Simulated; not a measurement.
# O on Ni (Nickel) (100), part 3 of 4

The task, for Ni (Nickel): prepare the clean (100) slab, then find where and how strongly O adsorbs.

DFT PBE, scalar-relativistic, plane waves, PAW. Earlier steps stand in the parts before.

**5. Start: O, bridge (Ni-Ni)**

input.yaml

```yaml
crystal:
  lattice:
    - [3.5184756067, 0.0, 0.0]
    - [0.0, 3.5184756067, 0.0]
    - [0.0, 0.0, 26.0369512134]
  atoms:
    - { symbol: Ni, position: [0.0, 0.5, 0.326459113], spin: 0.85 }
    - { symbol: Ni, position: [0.5, 0.0, 0.326459113], spin: 0.85 }
    - { symbol: Ni, position: [0.5, 0.5, 0.3940260793], spin: 0.75 }
    - { symbol: Ni, position: [0.0, 0.0, 0.3940260793], spin: 0.75 }
    - { symbol: Ni, position: [0.0, 0.5, 0.461917106], spin: 0.74 }
    - { symbol: Ni, position: [0.5, 0.0, 0.461917106], spin: 0.74 }
    - { symbol: Ni, position: [0.5, 0.5, 0.5301161821], spin: 0.75 }
    - { symbol: Ni, position: [0.0, 0.0, 0.5301161821], spin: 0.75 }
    - { symbol: Ni, position: [0.0, 0.5, 0.5950595956], spin: 0.84 }
    - { symbol: Ni, position: [0.5, 0.0, 0.5950595956], spin: 0.84 }
    - { symbol: O, position: [0.75, 0.25, 0.65036561], spin: 2.0 }
basis:
  ecutwfc: 420
kpoints:
  mp_grid: { grid: [8, 8, 1] }
hamiltonian:
  xc: pbe
scf:
  occupations: { method: gaussian, width: 0.1 }
output:
  forces: true
  eigenvalues: true
  populations: true
  write_density: true
  write_potential: true
  elf: true
  volumetric_format: npy
magnetization:
  spin_polarized: true
relax:
  adjacent_minimum: "off"
  f_tol: 0.03
  max_steps: 70
  constraints: [{ sites: [0, 1, 2, 3] }]
efield:
  axis: 3
  dipole_correction: true
```

Launch:

```sh
> dft run input.yaml --threads 4 --pin off --max-ram 10240MiB --backend cpu --events-out ev --progress --plain --runs-dir out
```

The log of the run:

```text
Warning: RAYON_NUM_THREADS=4 ignored (pool sized by the plan → 4); use --threads N
Engine: dft, x86_64-unknown-linux-gnu
Pseudopotentials: kind: paw
Pseudopotential: Ni, paw, valence charge 18, recommended cutoff 420 eV (normal), Ni.paw
Pseudopotential: O, paw, valence charge 6, recommended cutoff 420 eV (normal), O.paw
Functional definition: PBE
  parameter kappa = 0.804
  parameter beta = 0.06672455060314922
  exchange = pbe_x(kappa = kappa, mu = beta*pi^2/3)
  correlation = pbe_c(beta = beta)
Crystal: 11 atoms, lattice volume = 322.329 Å³
Basis set: ecut = 420 eV, 6283 PW (Γ), exchange–correlation on 48×48×360 points (8 copies of the dense FFT grid, shifted against one another)
Bands: 118, of which v1, the nominal top of the filled ones, is band 93 counted from 1 (92 counted from 0)
Symmetry: 4 space group operations
k-points: 21 of 64
Non-local potential: Ni, projectors of the file, l = 0: 3, l = 1: 2, l = 2: 3, l = 3: 1
Non-local potential: O, projectors of the file, l = 0: 2, l = 1: 2, l = 2: 1
PAW form: soft (Blöchl's): semilocal exchange-correlation on the pseudo side does not see the compensation charge
PAW one-centre angular grid: Ni, 590 points (default); XC on 64 Gauss nodes
PAW one-centre angular grid: O, 110 points (default); XC on 64 Gauss nodes
Initial density: superposition of atomic densities (neutral atoms: chi_scale 0, normalization atom)
Starting moments: Σ|m| = 9.86 μB on 11 of 11 sites
Initial wavefunctions: pseudopotential atomic-orbital guess
Functional: x = pbe(κ = 0.804, μ = 0.2195149727645171), c = pbe(β = 0.06672455060314922)
SCF iter   1: F=—  HF=-58949.457610 eV  |F-HF|=—  |Δ(HF+E_count)|=         —  Δρ=3.72e-2 (↑1.78e-2 ↓3.72e-2)  dr2=8.16e0  dr2_m=1.47e0  M=9.162 μB ∫|m|=9.598 μB  β_m=1.00  ethr=3.10e-3  p=0.000 e·Å  D=7.06e-6 V/Å  ΔV_dip=-0.00 eV  dr2_dipole=8.09e-2  V_vac-E_F(+/−)=7.17/7.17 eV  ⟨swp⟩=9.0  Hψ=23980  notcnv=0  defer=227
Mixer restart at iter 1: flushing history
efield: sawtooth ramp at fractional position 0.9384 (placed from the atoms, in the widest stretch of the axis that holds none; the zero of the levels goes with the place), width 0.1000; the density the first Hamiltonian is built on has a dipole p = 0.000 e·Å; the dipole correction subtracts the counter field D = 7.06e-6 V/Å, which shifts the + side's vacuum level by -0.00 eV against the − side's; the planar-averaged density in the ramp window peaks in size at 2.0e-5 e/Å³
preconditioner: auto → LDOS  [metal: Δε(μ)=0.002 eV  Ē_g=8.044 eV  σ=0.100 eV  W_gap=0.01  n_scr=80 (ndim 8)  ℏωp=21.3 eV  f_vac=0.586  D(μ)=20.31/eV (n_scr^D=194)]
spin=Collinear: LDOS preconditioning applied to the charge; magnetization (m = ρ↑ − ρ↓) channel mixes plain (no charge-response kernel on spin).
SCF iter   2: F=—  HF=-58951.469398 eV  |F-HF|=—  |Δ(HF+E_count)|=    2.01e0  Δρ=1.33e-2 (↑1.27e-2 ↓1.33e-2)  dr2=1.35e0  dr2_m=7.16e-2  M=8.736 μB ∫|m|=9.551 μB  β_m=0.33  ethr=3.10e-3  p=-0.032 e·Å  D=-1.79e-2 V/Å  ΔV_dip=0.47 eV  dr2_dipole=9.00e-2  V_vac-E_F(+/−)=6.75/6.28 eV  ⟨swp⟩=2.1  Hψ=8078  notcnv=0  defer=618
density mixer auto → msr1: a metal under ldos (density of states about μ 3.51 of a free-electron gas's, 80 screened modes)
SCF iter   3: F=—  HF=-58955.316640 eV  |F-HF|=—  |Δ(HF+E_count)|=    3.85e0  Δρ=8.65e-3 (↑6.32e-3 ↓8.65e-3)  dr2=3.24e-1  dr2_m=5.72e-2  M=8.636 μB ∫|m|=9.475 μB  β_m=0.52  ethr=7.26e-4  p=-0.060 e·Å  D=-3.39e-2 V/Å  ΔV_dip=0.88 eV  dr2_dipole=4.15e-2  V_vac-E_F(+/−)=6.71/5.82 eV  ⟨swp⟩=2.9  Hψ=8042  notcnv=0  defer=616
SCF iter   4: F=—  HF=-58959.261572 eV  |F-HF|=—  |Δ(HF+E_count)|=    3.94e0  Δρ=7.65e-3 (↑4.48e-3 ↓7.65e-3)  dr2=2.79e-1  dr2_m=3.05e-2  M=8.292 μB ∫|m|=9.245 μB  β_m=0.76  ethr=1.74e-4  p=-0.118 e·Å  D=-6.61e-2 V/Å  ΔV_dip=1.72 eV  dr2_dipole=1.90e-2  V_vac-E_F(+/−)=6.99/5.27 eV  ⟨swp⟩=3.1  Hψ=10956  notcnv=0  defer=622
SCF iter   5: F=—  HF=-58960.067973 eV  |F-HF|=—  |Δ(HF+E_count)|=         —  Δρ=6.79e-3 (↑5.36e-3 ↓6.79e-3)  dr2=8.64e-2  dr2_m=9.06e-2  M=7.567 μB ∫|m|=8.536 μB  β_m=0.76  ethr=1.50e-4  p=-0.169 e·Å  D=-9.51e-2 V/Å  ΔV_dip=2.47 eV  dr2_dipole=7.38e-4  V_vac-E_F(+/−)=7.51/5.04 eV  ⟨swp⟩=2.1  Hψ=8733  notcnv=0  defer=626
SCF iter   6: F=—  HF=-58960.074844 eV  |F-HF|=—  |Δ(HF+E_count)|=   6.87e-3  Δρ=5.64e-3 (↑2.79e-3 ↓5.64e-3)  dr2=9.31e-2  dr2_m=2.55e-2  M=7.445 μB ∫|m|=8.399 μB  β_m=0.80  ethr=4.64e-5  p=-0.166 e·Å  D=-9.29e-2 V/Å  ΔV_dip=2.42 eV  dr2_dipole=7.51e-4  V_vac-E_F(+/−)=7.44/5.02 eV  ⟨swp⟩=2.5  Hψ=9662  notcnv=0  defer=633
SCF iter   7: F=—  HF=-58960.084108 eV  |F-HF|=—  |Δ(HF+E_count)|=   9.26e-3  Δρ=4.22e-3 (↑2.71e-3 ↓4.22e-3)  dr2=8.44e-2  dr2_m=3.76e-3  M=7.445 μB ∫|m|=8.387 μB  β_m=0.66  ethr=4.64e-5  p=-0.173 e·Å  D=-9.72e-2 V/Å  ΔV_dip=2.53 eV  dr2_dipole=2.49e-6  V_vac-E_F(+/−)=7.47/4.94 eV  ⟨swp⟩=2.5  Hψ=9622  notcnv=0  defer=624
SCF iter   8: F=—  HF=-58960.063659 eV  |F-HF|=—  |Δ(HF+E_count)|=   2.04e-2  Δρ=1.52e-3 (↑1.42e-3 ↓1.52e-3)  dr2=1.57e-2  dr2_m=6.00e-4  M=7.407 μB ∫|m|=8.345 μB  β_m=0.54  ethr=4.54e-5  p=-0.174 e·Å  D=-9.74e-2 V/Å  ΔV_dip=2.54 eV  dr2_dipole=2.52e-4  V_vac-E_F(+/−)=7.47/4.93 eV  ⟨swp⟩=2.3  Hψ=9196  notcnv=0  defer=627
SCF iter   9: F=—  HF=-58960.059178 eV  |F-HF|=—  |Δ(HF+E_count)|=   4.48e-3  Δρ=4.63e-4 (↑3.37e-4 ↓4.63e-4)  dr2=9.31e-4  dr2_m=1.89e-4  M=7.388 μB ∫|m|=8.328 μB  β_m=0.55  ethr=8.44e-6  p=-0.175 e·Å  D=-9.81e-2 V/Å  ΔV_dip=2.55 eV  dr2_dipole=4.14e-5  V_vac-E_F(+/−)=7.48/4.92 eV  ⟨swp⟩=2.7  Hψ=8187  notcnv=0  defer=620
SCF iter  10: F=—  HF=-58960.059501 eV  |F-HF|=—  |Δ(HF+E_count)|=   3.22e-4  Δρ=2.24e-4 (↑1.00e-4 ↓2.24e-4)  dr2=6.10e-5  dr2_m=6.51e-5  M=7.385 μB ∫|m|=8.328 μB  β_m=0.59  ethr=5.00e-7  p=-0.175 e·Å  D=-9.80e-2 V/Å  ΔV_dip=2.55 eV  dr2_dipole=1.18e-6  V_vac-E_F(+/−)=7.47/4.92 eV  ⟨swp⟩=2.6  Hψ=9317  notcnv=0  defer=621
SCF iter  11: F=—  HF=-58960.059497 eV  |F-HF|=—  |Δ(HF+E_count)|=   3.49e-6  Δρ=9.90e-5 (↑9.90e-5 ↓7.79e-5)  dr2=5.70e-5  dr2_m=5.04e-6  M=7.384 μB ∫|m|=8.327 μB  β_m=0.56  ethr=3.28e-8  p=-0.175 e·Å  D=-9.83e-2 V/Å  ΔV_dip=2.56 eV  dr2_dipole=5.14e-6  V_vac-E_F(+/−)=7.47/4.91 eV  ⟨swp⟩=2.9  Hψ=9960  notcnv=0  defer=621
SCF iter  12: F=—  HF=-58960.059520 eV  |F-HF|=—  |Δ(HF+E_count)|=   2.30e-5  Δρ=5.69e-5 (↑3.67e-5 ↓5.69e-5)  dr2=9.57e-6  dr2_m=3.47e-6  M=7.385 μB ∫|m|=8.328 μB  β_m=0.72  ethr=3.07e-8  p=-0.175 e·Å  D=-9.82e-2 V/Å  ΔV_dip=2.56 eV  dr2_dipole=4.83e-7  V_vac-E_F(+/−)=7.47/4.91 eV  ⟨swp⟩=2.0  Hψ=6980  notcnv=0  defer=621
SCF iter  13: F=-58960.059522 eV  HF=-58960.059528 eV  |F-HF|=5.84e-6  |Δ(HF+E_count)|=   7.73e-6  Δρ=3.71e-5 (↑1.58e-5 ↓3.71e-5)  dr2=6.44e-6  dr2_m=4.87e-7  M=7.386 μB ∫|m|=8.328 μB  ethr=5.14e-9  p=-0.175 e·Å  D=-9.81e-2 V/Å  ΔV_dip=2.56 eV  dr2_dipole=3.43e-7  V_vac-E_F(+/−)=7.47/4.91 eV  ⟨swp⟩=23.3  Hψ=57507  notcnv=0
SCF 1 converged in 13 iterations: F = -58960.059522 eV  dr2 = 6.44e-6
relax step   1: F+E_penalty+E_count = -58960.05952230 eV  Δ(F+E_penalty+E_count) = +0.000e0 eV  max|allowed force component| = 2.783e0 eV/Å  Δτ_max = 0.0000 Å  (13 SCF iters, dr2 threshold 2.25e-5 eV, accepted)
[... 16 lines left out ...]
relax step   2: F+E_penalty+E_count = -58960.26558782 eV  Δ(F+E_penalty+E_count) = -2.061e-1 eV  max|allowed force component| = 1.984e0 eV/Å  Δτ_max = 0.0617 Å  (7 SCF iters, dr2 threshold 1.00e-4 eV, accepted)
[... 14 lines left out ...]
relax step   3: F+E_penalty+E_count = -58960.41662142 eV  Δ(F+E_penalty+E_count) = -1.510e-1 eV  max|allowed force component| = 8.905e-1 eV/Å  Δτ_max = 0.1293 Å  (9 SCF iters, dr2 threshold 1.00e-4 eV, accepted)
[... 14 lines left out ...]
relax step   4: F+E_penalty+E_count = -58960.43268009 eV  Δ(F+E_penalty+E_count) = -1.606e-2 eV  max|allowed force component| = 1.823e-1 eV/Å  Δτ_max = 0.0653 Å  (8 SCF iters, dr2 threshold 1.00e-4 eV, accepted)
[... 16 lines left out ...]
relax step   5: F+E_penalty+E_count = -58960.43574339 eV  Δ(F+E_penalty+E_count) = -3.063e-3 eV  max|allowed force component| = 8.947e-3 eV/Å  Δτ_max = 0.0249 Å  (11 SCF iters, dr2 threshold 2.08e-6 eV, accepted)
[... 10 lines left out ...]
relax step   6: F+E_penalty+E_count = -58960.43574569 eV  Δ(F+E_penalty+E_count) = -2.301e-6 eV  max|allowed force component| = 8.931e-3 eV/Å  Δτ_max = 0.0000 Å  (4 SCF iters, accepted)
WARN: The output density's exchange-correlation potential varies sharply where the density is thin. Do not read a vacuum level from v_tot or v_xc, or from such a field of the output density. On a cell that repeats whose density bears no net charge and no dipole along the vacuum's axis use v_es (v_loc + v_h of the components); under efield.dipole_correction with no amplitude use v_es + v_field, which holds any external_charges[].barrier, or the levels of the report's work_function block, which leave it out; under a non-zero efield.amplitude the vacuum is tilted and has no level; on a cell that repeats and bears such a dipole with no correction it is tilted too, and efield.dipole_correction with no amplitude gives each side of its ramp a level where efield: is served; in a cell that repeats whose density bears a net charge (total_charge, or a fill off its count) it is curved and has none; of a slab under crystal.periodic whose density bears no net charge use v_es, which has a level on each side, short of where the two are joined; of another it falls or rises all the way out and has none; of a slab beside external_charges read slab_vacuum_level instead, which it has where they leave it neutral. The grid or the basis barely resolves most such structure, and the values can differ between equally converged runs; as a rule a tighter scf.convergence.dr2_threshold does not remove it. Where the density itself ripples (under the LDA too) a higher basis.ecutwfc lessens it. The files hold the spikes' plane waves up to the density's cutoff. Files: v_tot_of_output_density and the like, and their columns of v_z.tsv (output.write_potential); v_xc_of_output_density and the like, and their columns of v_comp_z.tsv (output.write_potential_components). Measured: with its Gaussian average of σ = 0.25 Å subtracted twice, the exchange-correlation potential is over 0.1 eV at 259 of the grid points where the equally averaged density (valence and model cores) is under 1e-3 e/Å³, and 0.323 eV at the most among them, at an averaged density of 1.3e-8 e/Å³. The input density's (outcome.potential() and, of a run that writes arrays, v_tot and v_xc) is over 0.1 eV, so measured, at 111 points of its own thin density, 0.534 eV at the most. See output.write_potential in the manual, Limitations
SCF converged after 4 iterations
Magnetization: 6.8587 μB (96.4293 up, 89.5707 down)
Absolute magnetization: 7.7320 μB (∫|ρ↑−ρ↓|, with the PAW one-centre terms)
Spin contamination: 0.0834 ħ² per cell (⟨S²⟩ above its minimum at these occupations)
Per-site moments (μB) at R_I (Å): [(0.759631151477209, 1.0262744088865217), (0.7596311514772096, 1.0262744088865217), (0.6925285647059056, 1.0262744088865217), (0.6925285647059057, 1.0262744088865217), (0.6828795855659597, 1.021650847471886), (0.6828795855659594, 1.021650847471886), (0.6673320166566112, 1.0139908431102957), (0.6673320166566108, 1.0139908431102957), (0.5908705896433668, 0.7222429275667632), (0.5908705896433671, 0.722242927566763), (0.3124587792397586, 0.722242927566763)]
Free energy (F): -58960.435746 eV
Harris-Foulkes:  -58960.435746 eV  (|F-HF|=5.77e-8)
Internal energy: -58960.351232 eV  (E = F + TS)
E sigma→0 (E₀):  -58960.393489 eV
Entropy (-TS):   -0.084513 eV (-7.683 meV/atom)
Fermi energy:    2.573439 eV
Dipole field:    D = -0.071954 V/Å  (p = -0.128171 e·Å, saw-weighted, corrected)
Work function:   Φ+ = 6.7931 eV   Φ− = 4.9196 eV
Levels:          The Fermi level and band energies are counted from a zero that moves with the ramp; work functions are not
--- Per-component energies (eV) ---
  E_band       = -5673.898848
  E_kinetic    = 2986.650125
  E_local      = -502542.572380  (includes V_loc(G=0)·N_el)
  E_nonlocal   = 6414.313706
  E_hartree    = 246975.509013
  E_xc         = -914.516135
  E_vxc        = -1177.638154  (∫ρ·V_xc dr)
  E_paw        = -16461.042799  (= ΣΔE_a)
  E_vpaw       = -5298.512180  (= ΣTr[D̂ρ^β])
  E_aug_tail   = 0.007482  (compensation charges beyond the density's cutoff)
  E_efield     = 0.004611  (sawtooth field / dipole correction)
  E_vefield    = -7.182230  (∫n·V_field dr)
  E_ewald      = 204581.295144
  E_smearing   = -0.084513  (= −TS)
  E_closure    = 0.000000  (closes the sum)
  Σ components = -58960.435746   (vs F -58960.435746, Δ=0.00e0)
--- Forces (eV/Å), atoms counted from 1 ---
  atom   1  Ni    -0.00968320    -0.00968320     0.33211707
  atom   2  Ni     0.00968320     0.00968320     0.33211707
  atom   3  Ni     0.02544833    -0.02544833    -0.33038996
  atom   4  Ni    -0.02544833     0.02544833    -0.33038996
  atom   5  Ni     0.00224875     0.00224875    -0.00557943
  atom   6  Ni    -0.00224875    -0.00224875    -0.00557943
  atom   7  Ni     0.00145406    -0.00145406    -0.00297966
  atom   8  Ni    -0.00145406     0.00145406    -0.00297966
  atom   9  Ni    -0.00278039    -0.00278039     0.00893109
  atom  10  Ni     0.00278039     0.00278039     0.00893109
  atom  11  O      0.00000000     0.00000000    -0.00420114
  max |Σ_I F_I| component: 2.91e-6 eV/Å
--- Band table (eV; the first three rows and the last of 42) ---
  k-point 0 ↑: bands = ["-101.1858", "-101.1626", "-101.1214", "-101.0957", "-101.0931", "-101.0777", "-101.0161", "-100.9959", "-100.7413", "-100.7193", "-62.0679", "-61.9968", "-61.5770", "-61.5591", "-61.5551", "-61.5103", "-61.4993", "-61.4970", "-61.4799", "-61.4755", "-61.4687", "-61.4476", "-61.4425", "-61.4382", "-61.4052", "-61.4033", "-61.4011", "-61.3855", "-61.3786", "-61.3654", "-61.3361", "-61.3181", "-61.2573", "-61.2394", "-61.2371", "-61.2030", "-61.1385", "-61.1362", "-60.9946", "-60.9785", "-16.1220", "-6.0835", "-4.8336", "-3.2892", "-2.5863", "-2.4956", "-2.4206", "-1.9899", "-1.8549", "-1.7882", "-1.7793", "-1.5154", "-1.4966", "-1.4185", "-1.3856", "-1.0506", "-1.0345", "-1.0036", "-0.8628", "-0.4759", "-0.2529", "-0.2221", "0.0097", "0.2226", "0.2689", "0.3994", "0.4346", "0.7298", "0.7304", "0.7361", "0.7885", "0.9262", "1.1761", "1.1900", "1.2756", "1.2985", "1.3592", "1.4566", "1.4746", "1.5795", "1.6179", "1.6367", "1.6420", "1.7661", "1.7744", "1.9047", "1.9108", "1.9453", "1.9500", "1.9987", "2.0698", "2.0818", "2.0981", "2.1219", "2.1312", "2.3611", "2.3735", "2.8861", "3.7751", "5.4884", "5.7273", "6.3270", "7.4339", "7.5616", "8.2826", "8.6891", "9.2338", "9.8495", "10.0890", "10.8507", "11.2055", "11.8341", "11.8574", "12.1858", "12.4096", "12.4879", "12.5101", "13.0160"]
[... 3 lines left out ...]
--- Relaxed structure (6 steps of the walk, 6 accepted, 0 SCFs on fresh bases) ---
  F+E_penalty+E_count = -58960.43574569 eV   max|allowed force component| = 8.931e-3 eV/Å
  atoms:
    - { symbol: Ni, position: [0.0, 0.5, 0.326459113] }
    - { symbol: Ni, position: [0.5, 0.0, 0.326459113] }
    - { symbol: Ni, position: [0.5, 0.5, 0.39402607929999994] }
    - { symbol: Ni, position: [0.0, 0.0, 0.39402607929999994] }
    - { symbol: Ni, position: [0.0003240517890838748, 0.5003240517890839, 0.4618249130017649] }
    - { symbol: Ni, position: [0.49967594821091615, -0.0003240517890838748, 0.4618249130017649] }
    - { symbol: Ni, position: [0.49700772871518034, 0.5029922712848197, 0.5292299520219924] }
    - { symbol: Ni, position: [0.002992271284819713, -0.002992271284819713, 0.5292299520219924] }
    - { symbol: Ni, position: [0.0031247690078016403, 0.5031247690078017, 0.5978662030957268] }
    - { symbol: Ni, position: [0.4968752309921983, -0.0031247690078016403, 0.5978662030957268] }
    - { symbol: O, position: [0.75, 0.25, 0.6445782565297554] }
--- Löwdin populations: 11 sites ---
  site symbol       q [e]    m [muB]
     0     Ni     17.8093     0.7525
     1     Ni     17.8093     0.7525
     2     Ni     17.7691     0.6809
     3     Ni     17.7691     0.6809
     4     Ni     17.7815     0.6729
     5     Ni     17.7815     0.6729
     6     Ni     17.7821     0.6568
     7     Ni     17.7821     0.6568
     8     Ni     17.4959     0.5935
     9     Ni     17.4959     0.5935
    10      O      6.6240     0.4326
  spilling = 0.011291 (of n_electrons = 186.000000)
```

Run time: 3.7 min. Hardware: 4 threads of Intel Xeon 6975P-C (Granite Rapids), shared host; peak memory 1.9 GiB.

Step by step:

| step | energy from step 1 (eV/cell) | largest force component (eV/Å) |
| --- | --- | --- |
| 1 | 0.0000 | 2.7831 |
| 2 | -0.2061 | 1.9836 |
| 3 | -0.3571 | 0.8905 |
| 4 | -0.3732 | 0.1823 |
| 5 | -0.3762 | 0.0089 |
| 6 | -0.3762 | 0.0089 |

Step 1 is the start.

This gives work function 6.79 eV (top face), 4.92 eV (bottom face); dipole along +c -0.128 e·Å per cell.

Per atom:

```csv
atom,moment in the atom's sphere (μB),Löwdin electrons
Ni1,0.76,17.81
Ni2,0.76,17.81
Ni3,0.69,17.77
Ni4,0.69,17.77
Ni5,0.68,17.78
Ni6,0.68,17.78
Ni7,0.67,17.78
Ni8,0.67,17.78
Ni9,0.59,17.50
Ni10,0.59,17.50
O11,0.31,6.62
```

The Löwdin counts miss 2.10 of the 186 electrons, which the atomic orbitals do not span, so they are no charges.

Axes a, b and c in the maps are those of this run's conventional cell (a, b, c = 4.976, 4.976, 26.037 Å).

Density in a lattice plane of the grid's cell (edges 4.98 and 26.04 Å, at 0.250 of the third edge), which holds Ni and O.

Ten even steps from '0' (0.00 e/Å³) to '9' (14.90 e/Å³):
```
000000
000000
000000
000000
000000
000000
000400
098089
000000
000000
054045
000000
011011
000000
000000
000000
000000
000000
000000
000000
```
Columns run along the first of these edges and rows up along the second, over one cell in 6 and 20 even steps from the bottom left corner. Atoms in the plane (fractional): Ni at (0.75, 0.33), Ni at (0.25, 0.33), Ni at (0.75, 0.46), Ni at (0.25, 0.46), Ni at (0.75, 0.60), Ni at (0.25, 0.60), O at (0.50, 0.64).

ELF in the same plane.

Values, 12 rows by 6 columns:
```
0.00 0.00 0.00 0.00 0.00 0.00
0.00 0.00 0.00 0.00 0.00 0.00
0.00 0.00 0.00 0.00 0.00 0.00
0.03 0.05 0.60 0.86 0.60 0.05
0.33 0.29 0.31 0.23 0.31 0.29
0.33 0.19 0.19 0.33 0.19 0.19
0.29 0.23 0.23 0.29 0.23 0.23
0.25 0.40 0.40 0.25 0.40 0.40
0.08 0.07 0.07 0.07 0.07 0.07
0.00 0.00 0.00 0.00 0.00 0.00
0.00 0.00 0.00 0.00 0.00 0.00
0.00 0.00 0.00 0.00 0.00 0.00
```
Columns run along the first of these edges and rows up along the second, over one cell in 6 and 12 even steps from the bottom left corner. Atoms in the plane (fractional): Ni at (0.75, 0.33), Ni at (0.25, 0.33), Ni at (0.75, 0.46), Ni at (0.25, 0.46), Ni at (0.75, 0.60), Ni at (0.25, 0.60), O at (0.50, 0.64).

Both are smooth fields of the valence electrons: close to the nuclei they are not physical.

Spin density (up less down) in a lattice plane of the grid's cell (edges 4.98 and 26.04 Å, at 0.250 of the third edge), which holds Ni and O.

Values in e/Å³, 12 rows by 6 columns:
```
 0.00  0.00  0.00  0.00  0.00  0.00
 0.00  0.00  0.00  0.00  0.00  0.00
 0.00  0.00  0.00  0.00  0.00  0.00
 0.00  0.00  0.01  0.05  0.01  0.00
-0.01  0.29  0.21 -0.01  0.21  0.29
-0.01 -0.01  0.00 -0.01  0.00 -0.01
-0.01 -0.01 -0.01 -0.01 -0.01 -0.01
-0.01  0.58  0.58 -0.01  0.58  0.58
 0.00  0.00  0.00  0.00  0.00  0.00
 0.00  0.00  0.00  0.00  0.00  0.00
 0.00  0.00  0.00  0.00  0.00  0.00
 0.00  0.00  0.00  0.00  0.00  0.00
```
Columns run along the first of these edges and rows up along the second, over one cell in 6 and 12 even steps from the bottom left corner. Atoms in the plane (fractional): Ni at (0.75, 0.33), Ni at (0.25, 0.33), Ni at (0.75, 0.46), Ni at (0.25, 0.46), Ni at (0.75, 0.60), Ni at (0.25, 0.60), O at (0.50, 0.64).

Outside the cores ELF peaks at 0.86 beside O, off the lines to its neighbours, 0.6 Å from O.

(Part 3 of 4 ends here.)
